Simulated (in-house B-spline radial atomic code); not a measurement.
# Am²²⁺: excited configurations

How much energy does it take to promote electrons of Am²²⁺ to other shells? Each configuration is solved by itself and compared with the reference.

The numbers are computed with in-house B-spline radial atomic code version 1 (Dirac-Hartree-Fock, average of configuration, Fermi nucleus, basis-set limit), except any that are marked as measured or tabulated.

## Step 1: Starting point

| Item | Value |
| --- | --- |
| element | americium (Z = 95) |
| charge | +22 |
| electrons | 73 |
| configuration | [Xe] 4f14 5d5 |
| Hamiltonian | Dirac-Coulomb |
| nucleus | Fermi, rms radius 5.905 fm |

Outer shells as boxes (Hund's rule):

[Xe] 4f14 5d5
```
[Xe] core
4f [↑↓][↑↓][↑↓][↑↓][↑↓][↑↓][↑↓]
5d [↑ ][↑ ][↑ ][↑ ][↑ ]
```

The boxes draw the filling by Hund's rule, which heavy ions in jj coupling don't follow; these runs average over all states of the configuration.

The run's settings:

```ini
Z = 95
electrons = 73.0
configuration = [Xe] 4f14 5d5
hamiltonian = dirac
method = hf
spin_polarised = False
nucleus = fermi
rms_radius = 5.9048
mass_number = 243
atomic_mass = 243.061379889
speed_of_light = 137.035999084
```

This reference run was done before. Its total energy is -30310.693679 hartree, and its levels are (the highest eight at most):

| orbital | occupation | energy (eV) | <r> (bohr) |
| --- | --- | --- | --- |
| 4d5/2 | 6 | -1357.29 | 0.3419 |
| 4f5/2 | 6 | -983.81 | 0.3265 |
| 4f7/2 | 8 | -969.85 | 0.3315 |
| 5s1/2 | 2 | -856.33 | 0.6097 |
| 5p1/2 | 2 | -778.30 | 0.6255 |
| 5p3/2 | 4 | -700.12 | 0.6859 |
| 5d3/2 | 2 | -585.59 | 0.7270 |
| 5d5/2 | 3 | -572.51 | 0.7451 |

## Step 2: Run with [Xe] 4f13 5d5 9s1

The settings differ from step 1 so:

```diff
@@ -2,3 +2,3 @@
 electrons = 73.0
-configuration = [Xe] 4f14 5d5
+configuration = [Xe] 4f13 5d5 9s1
 hamiltonian = dirac
```

Results of the run (chosen fields of its result record, rounded):

```text
{
  "status": "converged",
  "scf [iteration, energy, orbital gradient]": [
    [1, -30169.8019066, 3.81],
    [2, -30261.1919396, 1.87],
    [3, -30278.6684718, 0.536],
    [4, -30280.260804, 0.158],
    [5, -30280.3879703, 0.0644],
    [6, -30280.4145532, 0.0034],
    [7, -30280.4145846, 0.000333],
    [8, -30280.414585, 1.52e-05],
    [9, -30280.414585, 3.61e-07]
  ],
  "energy [hartree]": {"total": -30280.414585, "kinetic": 37717.3125965, "nuclear": -77238.7892682, "coulomb": 9709.74014261, "exact_exchange": -468.678055918},
  "breit [hartree]": {"gaunt": 47.1903, "retardation": -4.954352, "frequency_dependence": -1.17753},
  "qed [hartree]": {"self_energy": 39.00721, "uehling": -10.21701, "wichmann_kroll": 0.5640401},
  "total_with_corrections [hartree]": -30209.9634787,
  "orbitals [hartree, bohr; first row names the columns]": [
    ["name", "occ", "eps", "<r>"],
    ["1s1/2", 2.0, -4648.0553, 0.013016],
    ["2s1/2", 2.0, -903.04734, 0.053772],
    ["2p1/2", 2.0, -871.5767, 0.043394],
    ["2p3/2", 4.0, -706.23944, 0.054001],
    ["3s1/2", 2.0, -249.06368, 0.14],
    ["3p1/2", 2.0, -234.75439, 0.13138],
    ["3p3/2", 4.0, -195.90617, 0.15027],
    ["3d3/2", 4.0, -173.54402, 0.12953],
    ["3d5/2", 6.0, -165.86409, 0.13507],
    ["4s1/2", 2.0, -81.121424, 0.30198],
    ["4p1/2", 2.0, -74.546897, 0.29971],
    ["4p3/2", 4.0, -63.975769, 0.33453],
    ["4d3/2", 4.0, -53.512082, 0.32961],
    ["4d5/2", 6.0, -51.56078, 0.33994],
    ["5s1/2", 2.0, -32.649756, 0.60341],
    ["5p1/2", 2.0, -29.751916, 0.61815],
    ["5p3/2", 4.0, -26.786314, 0.67703],
    ["4f5/2", 5.5714, -37.944253, 0.32315],
    ["4f7/2", 7.4286, -37.421766, 0.32802],
    ["5d3/2", 2.0, -22.523849, 0.71466],
    ["5d5/2", 3.0, -22.021169, 0.73218],
    ["9s1/2", 1.0, -5.3080572, 3.266]
  ],
  "sum_r [bohr^k]": {"-1": 813.2337, "1": 25.08855, "2": 22.74751},
  "energy_minus_base [hartree]": 30.2790942,
  "energy_minus_base_with_corrections [hartree]": 30.2889304
}
```

Wall time 2.2 s (1 thread, shared host).

energy_minus_base is the energy less that of the reference run.

Radial density 4πr²n(r) and radial functions P(r) = rR(r):

| r (bohr) | 4πr²n | 4f7/2 | 5d5/2 | 9s1/2 |
| --- | --- | --- | --- | --- |
| 0.00170 | 51.58 | 0.0000 | 0.0001 | 0.0581 |
| 0.00270 | 83.32 | 0.0000 | 0.0003 | 0.0713 |
| 0.00429 | 120.4 | 0.0000 | 0.0013 | 0.0795 |
| 0.00683 | 147.1 | 0.0001 | 0.0046 | 0.0734 |
| 0.0109 | 144.9 | 0.0006 | 0.0157 | 0.0391 |
| 0.0173 | 130.9 | 0.0030 | 0.0497 | -0.0297 |
| 0.0275 | 159.0 | 0.0148 | 0.1406 | -0.1052 |
| 0.0437 | 183.7 | 0.0654 | 0.3288 | -0.0968 |
| 0.0695 | 149.7 | 0.2439 | 0.5565 | 0.0626 |
| 0.110 | 180.8 | 0.7008 | 0.4679 | 0.1598 |
| 0.176 | 118.6 | 1.4473 | -0.3105 | -0.1088 |
| 0.279 | 129.3 | 1.8375 | -0.8094 | -0.1484 |
| 0.444 | 58.30 | 1.2473 | 0.3593 | 0.2945 |
| 0.707 | 28.96 | 0.3560 | 1.4084 | -0.2240 |
| 1.12 | 3.148 | 0.0295 | 0.6330 | 0.0843 |
| 1.79 | 0.01632 | 0.0003 | 0.0440 | -0.0770 |
| 2.84 | 0.02450 | 0.0000 | 0.0002 | 0.1564 |
| 4.52 | 0.1915 | 0.0000 | 0.0000 | 0.4376 |
| 7.19 | 1.782e-05 | 0.0000 | 0.0000 | 0.0042 |
| 11.4 | 3.405e-09 | 0.0000 | 0.0000 | -0.0001 |

On the record's full grid the radial density has clear maxima near r = 0.0086, 0.044, 0.11, 0.28, 2.2, 3.6 bohr.

X-ray form factor of the spherical density:

| sinθ/λ (1/Å) | f (electrons) |
| --- | --- |
| 0 | 73.000 |
| 0.1 | 71.579 |
| 0.2 | 68.901 |
| 0.3 | 65.521 |
| 0.4 | 61.172 |
| 0.6 | 51.881 |
| 0.8 | 43.456 |
| 1 | 36.792 |
| 1.4 | 27.384 |
| 1.8 | 20.972 |
| 2.5 | 14.910 |
| 4 | 9.375 |
| 6 | 5.386 |

## Step 3: Configuration [Xe] 4f14 5d4 7g1

The settings differ from step 2 so:

```diff
@@ -2,3 +2,3 @@
 electrons = 73.0
-configuration = [Xe] 4f13 5d5 9s1
+configuration = [Xe] 4f14 5d4 7g1
 hamiltonian = dirac
```

Main fields:

```text
{
  "status": "converged",
  "scf [iteration, energy, orbital gradient]": [
    [1, -30186.9393992, 3.71],
    [2, -30275.1955831, 1.88],
    [3, -30293.5971985, 0.524],
    [4, -30295.2000834, 0.157],
    [5, -30295.3192483, 0.0639],
    [6, -30295.3463746, 0.00374],
    [7, -30295.3464191, 0.000381],
    [8, -30295.3464196, 1.95e-05],
    [9, -30295.3464196, 3.42e-07]
  ],
  "energy [hartree]": {"total": -30295.3464196, "kinetic": 37728.4826455, "nuclear": -77330.8100632, "coulomb": 9778.81468581, "exact_exchange": -471.83368764},
  "breit [hartree]": {"gaunt": 47.17289, "retardation": -4.950534, "frequency_dependence": -1.176752},
  "qed [hartree]": {"self_energy": 38.99819, "uehling": -10.21527, "wichmann_kroll": 0.5639465},
  "total_with_corrections [hartree]": -30224.9155343,
  "orbitals [hartree, bohr; first row names the columns]": [
    ["name", "occ", "eps", "<r>"],
    ["1s1/2", 2.0, -4647.0558, 0.013016],
    ["2s1/2", 2.0, -901.95611, 0.053769],
    ["2p1/2", 2.0, -870.50903, 0.043391],
    ["2p3/2", 4.0, -705.14633, 0.053997],
    ["3s1/2", 2.0, -247.85543, 0.14],
    ["3p1/2", 2.0, -233.55624, 0.13138],
    ["3p3/2", 4.0, -194.70856, 0.1503],
    ["3d3/2", 4.0, -172.3581, 0.12955],
    ["3d5/2", 6.0, -164.6748, 0.1351],
    ["4s1/2", 2.0, -80.141677, 0.30273],
    ["4p1/2", 2.0, -73.57389, 0.30055],
    ["4p3/2", 4.0, -63.080453, 0.3357],
    ["4d3/2", 4.0, -52.625501, 0.33116],
    ["4d5/2", 6.0, -50.694122, 0.34163],
    ["5s1/2", 2.0, -32.152866, 0.6074],
    ["5p1/2", 2.0, -29.260282, 0.62264],
    ["5p3/2", 4.0, -26.351287, 0.68228],
    ["4f5/2", 6.0, -36.980968, 0.32592],
    ["4f7/2", 8.0, -36.466264, 0.33092],
    ["5d3/2", 1.6, -22.1622, 0.72157],
    ["5d5/2", 2.4, -21.673334, 0.73921],
    ["7g7/2", 0.44444, -5.8587417, 2.4788],
    ["7g9/2", 0.55556, -5.855216, 2.481]
  ],
  "sum_r [bohr^k]": {"-1": 814.2023, "1": 24.03359, "2": 17.61594},
  "energy_minus_base [hartree]": 15.3472596,
  "energy_minus_base_with_corrections [hartree]": 15.3368747
}
```

Wall time 2.4 s (1 thread, shared host).

## Step 4: Run with [Kr] 4d9 4f14 5s2 5p6 5d5 7g1

The settings differ from step 3 so:

```diff
@@ -2,3 +2,3 @@
 electrons = 73.0
-configuration = [Xe] 4f14 5d4 7g1
+configuration = [Kr] 4d9 4f14 5s2 5p6 5d5 7g1
 hamiltonian = dirac
```

Main fields:

```text
{
  "status": "converged",
  "scf [iteration, energy, orbital gradient]": [
    [1, -30151.4817453, 3.62],
    [2, -30245.7469876, 2.01],
    [3, -30264.3411236, 0.553],
    [4, -30266.0244015, 0.163],
    [5, -30266.1576864, 0.0703],
    [6, -30266.1858437, 0.0041],
    [7, -30266.1858713, 0.000376],
    [8, -30266.1858718, 1.9e-05],
    [9, -30266.1858718, 4.2e-07]
  ],
  "energy [hartree]": {"total": -30266.1858718, "kinetic": 37700.0836298, "nuclear": -77216.3998947, "coulomb": 9717.80301789, "exact_exchange": -467.672624692},
  "breit [hartree]": {"gaunt": 47.12673, "retardation": -4.94442, "frequency_dependence": -1.177213},
  "qed [hartree]": {"self_energy": 39.00338, "uehling": -10.21666, "wichmann_kroll": 0.5640233},
  "total_with_corrections [hartree]": -30195.791597,
  "orbitals [hartree, bohr; first row names the columns]": [
    ["name", "occ", "eps", "<r>"],
    ["1s1/2", 2.0, -4648.2867, 0.013016],
    ["2s1/2", 2.0, -903.16609, 0.053766],
    ["2p1/2", 2.0, -871.72894, 0.043388],
    ["2p3/2", 4.0, -706.352, 0.053992],
    ["3s1/2", 2.0, -248.9066, 0.13996],
    ["3p1/2", 2.0, -234.61975, 0.13134],
    ["3p3/2", 4.0, -195.74549, 0.15023],
    ["3d3/2", 4.0, -173.4177, 0.12962],
    ["3d5/2", 6.0, -165.72646, 0.13518],
    ["4s1/2", 2.0, -80.889236, 0.30205],
    ["4p1/2", 2.0, -74.294685, 0.29977],
    ["4p3/2", 4.0, -63.736051, 0.33467],
    ["4d3/2", 3.6, -53.38334, 0.32938],
    ["4d5/2", 5.4, -51.436664, 0.33967],
    ["4f5/2", 6.0, -37.710795, 0.32351],
    ["4f7/2", 8.0, -37.189985, 0.32838],
    ["5s1/2", 2.0, -32.507793, 0.60381],
    ["5p1/2", 2.0, -29.613593, 0.61855],
    ["5p3/2", 4.0, -26.652408, 0.67749],
    ["5d3/2", 2.0, -22.389749, 0.71567],
    ["5d5/2", 3.0, -21.887967, 0.73326],
    ["7g7/2", 0.44444, -5.8914975, 2.4634],
    ["7g9/2", 0.55556, -5.8875571, 2.4657]
  ],
  "sum_r [bohr^k]": {"-1": 812.998, "1": 24.29031, "2": 17.85401},
  "energy_minus_base [hartree]": 44.5078074,
  "energy_minus_base_with_corrections [hartree]": 44.460812
}
```

It took 2.4 s on 1 thread, shared host.

## Step 5: Run with [Kr] 4d10 4f14 5s2 5p5 5d6

The settings differ from step 4 so:

```diff
@@ -2,3 +2,3 @@
 electrons = 73.0
-configuration = [Kr] 4d9 4f14 5s2 5p6 5d5 7g1
+configuration = [Kr] 4d10 4f14 5s2 5p5 5d6
 hamiltonian = dirac
```

Main fields:

```text
{
  "status": "converged",
  "scf [iteration, energy, orbital gradient]": [
    [1, -30198.7835194, 3.72],
    [2, -30284.6319242, 2.03],
    [3, -30303.518114, 0.583],
    [4, -30305.1126934, 0.162],
    [5, -30305.2277126, 0.0685],
    [6, -30305.2544731, 0.00342],
    [7, -30305.2545046, 0.000318],
    [8, -30305.2545048, 1.84e-05],
    [9, -30305.2545048, 5.86e-07]
  ],
  "energy [hartree]": {"total": -30305.2545048, "kinetic": 37734.4686711, "nuclear": -77399.4766462, "coulomb": 9831.96024933, "exact_exchange": -472.206779029},
  "breit [hartree]": {"gaunt": 47.15853, "retardation": -4.94902, "frequency_dependence": -1.174519},
  "qed [hartree]": {"self_energy": 38.99042, "uehling": -10.21409, "wichmann_kroll": 0.56387},
  "total_with_corrections [hartree]": -30234.8408851,
  "orbitals [hartree, bohr; first row names the columns]": [
    ["name", "occ", "eps", "<r>"],
    ["1s1/2", 2.0, -4646.2912, 0.013016],
    ["2s1/2", 2.0, -901.126, 0.053769],
    ["2p1/2", 2.0, -869.6833, 0.043391],
    ["2p3/2", 4.0, -704.3153, 0.053998],
    ["3s1/2", 2.0, -247.06107, 0.14002],
    ["3p1/2", 2.0, -232.75413, 0.1314],
    ["3p3/2", 4.0, -193.9171, 0.15033],
    ["3d3/2", 4.0, -171.56455, 0.12957],
    ["3d5/2", 6.0, -163.88412, 0.13512],
    ["4s1/2", 2.0, -79.405224, 0.30284],
    ["4p1/2", 2.0, -72.835404, 0.30091],
    ["4p3/2", 4.0, -62.349439, 0.33628],
    ["4d3/2", 4.0, -51.915079, 0.33125],
    ["4d5/2", 6.0, -49.986836, 0.34177],
    ["4f5/2", 6.0, -36.258892, 0.32631],
    ["4f7/2", 8.0, -35.746017, 0.33133],
    ["5s1/2", 2.0, -31.450457, 0.60923],
    ["5p1/2", 1.6667, -28.685023, 0.6248],
    ["5p3/2", 3.3333, -25.816015, 0.68483],
    ["5d3/2", 2.4, -21.529501, 0.72664],
    ["5d5/2", 3.6, -21.04493, 0.74459]
  ],
  "sum_r [bohr^k]": {"-1": 814.9251, "1": 22.41327, "2": 11.38269},
  "energy_minus_base [hartree]": 5.43917437,
  "energy_minus_base_with_corrections [hartree]": 5.41152392
}
```

Run time: 1.7 s. Hardware: 1 thread, shared host.

## Step 6: Run with [Kr] 4d9 4f14 5s2 5p6 5d5 8s1

The settings differ from step 5 so:

```diff
@@ -2,3 +2,3 @@
 electrons = 73.0
-configuration = [Kr] 4d10 4f14 5s2 5p5 5d6
+configuration = [Kr] 4d9 4f14 5s2 5p6 5d5 8s1
 hamiltonian = dirac
```

Main fields:

```text
{
  "status": "converged",
  "scf [iteration, energy, orbital gradient]": [
    [1, -30153.0868083, 3.62],
    [2, -30247.0970636, 2.0],
    [3, -30265.6818421, 0.552],
    [4, -30267.3583655, 0.161],
    [5, -30267.4907256, 0.0701],
    [6, -30267.5187204, 0.0041],
    [7, -30267.5187479, 0.000354],
    [8, -30267.5187484, 1.72e-05],
    [9, -30267.5187484, 4.21e-07]
  ],
  "energy [hartree]": {"total": -30267.5187484, "kinetic": 37702.6172505, "nuclear": -77219.3227915, "coulomb": 9716.86811035, "exact_exchange": -467.681317715},
  "breit [hartree]": {"gaunt": 47.13188, "retardation": -4.94504, "frequency_dependence": -1.177134},
  "qed [hartree]": {"self_energy": 39.00808, "uehling": -10.21791, "wichmann_kroll": 0.564088},
  "total_with_corrections [hartree]": -30197.1163373,
  "orbitals [hartree, bohr; first row names the columns]": [
    ["name", "occ", "eps", "<r>"],
    ["1s1/2", 2.0, -4648.2732, 0.013016],
    ["2s1/2", 2.0, -903.16484, 0.053766],
    ["2p1/2", 2.0, -871.72401, 0.043389],
    ["2p3/2", 4.0, -706.34937, 0.053992],
    ["3s1/2", 2.0, -248.91769, 0.13997],
    ["3p1/2", 2.0, -234.62803, 0.13134],
    ["3p3/2", 4.0, -195.75583, 0.15024],
    ["3d3/2", 4.0, -173.42542, 0.12963],
    ["3d5/2", 6.0, -165.73483, 0.13518],
    ["4s1/2", 2.0, -80.913117, 0.30205],
    ["4p1/2", 2.0, -74.315888, 0.29978],
    ["4p3/2", 4.0, -63.758122, 0.33468],
    ["4d3/2", 3.6, -53.40396, 0.32939],
    ["4d5/2", 5.4, -51.457493, 0.33967],
    ["4f5/2", 6.0, -37.729877, 0.32351],
    ["4f7/2", 8.0, -37.209196, 0.32838],
    ["5s1/2", 2.0, -32.52896, 0.60358],
    ["5p1/2", 2.0, -29.630888, 0.61839],
    ["5p3/2", 4.0, -26.667488, 0.6773],
    ["5d3/2", 2.0, -22.402448, 0.7154],
    ["5d5/2", 3.0, -21.900165, 0.73297],
    ["8s1/2", 1.0, -7.2219076, 2.4077]
  ],
  "sum_r [bohr^k]": {"-1": 813.0288, "1": 24.23049, "2": 17.33833},
  "energy_minus_base [hartree]": 43.1749308,
  "energy_minus_base_with_corrections [hartree]": 43.1360717
}
```

Wall time 2 s (1 thread, shared host).

## Step 7: Energies above the reference

| net move | configuration | energy above the reference (eV) | with Breit, QED, recoil (eV) | largest <r> (bohr) |
| --- | --- | --- | --- | --- |
| 5p → 5d | [Kr] 4d10 4f14 5s2 5p5 5d6 | 148.01 | 147.26 | 0.745 |
| 5d → 7g | [Xe] 4f14 5d4 7g1 | 417.62 | 417.34 | 2.48 |
| 4f → 9s | [Xe] 4f13 5d5 9s1 | 823.94 | 824.20 | 3.27 |
| 4d → 8s | [Kr] 4d9 4f14 5s2 5p6 5d5 8s1 | 1174.85 | 1173.79 | 2.41 |
| 4d → 7g | [Kr] 4d9 4f14 5s2 5p6 5d5 7g1 | 1211.12 | 1209.84 | 2.47 |

Quantum defects of the promoted electron, δ = n − ζ/√(−2ε) with ζ = 23 and ε its orbital energy in hartree:

| promotion | δ |
| --- | --- |
| 5d → 7g | 0.280 |
| 4f → 9s | 1.941 |
| 4d → 8s | 1.948 |
| 4d → 7g | 0.298 |

The energies run from 148.01 eV (5p → 5d) to 1211.12 eV (4d → 7g). Koopmans' estimate of the ionisation threshold is 572.51 eV; 3 configurations exceed it by over 2 % and could autoionise. Of those tabulated, the defect is largest for 8s (1.95) and least for 7g (0.28). Two partly filled shells share a symmetry and can mix in the average, which may lower the energy, for: 4d → 8s; 4d → 7g. These are averages over configurations, without correlation, not spectroscopic levels.
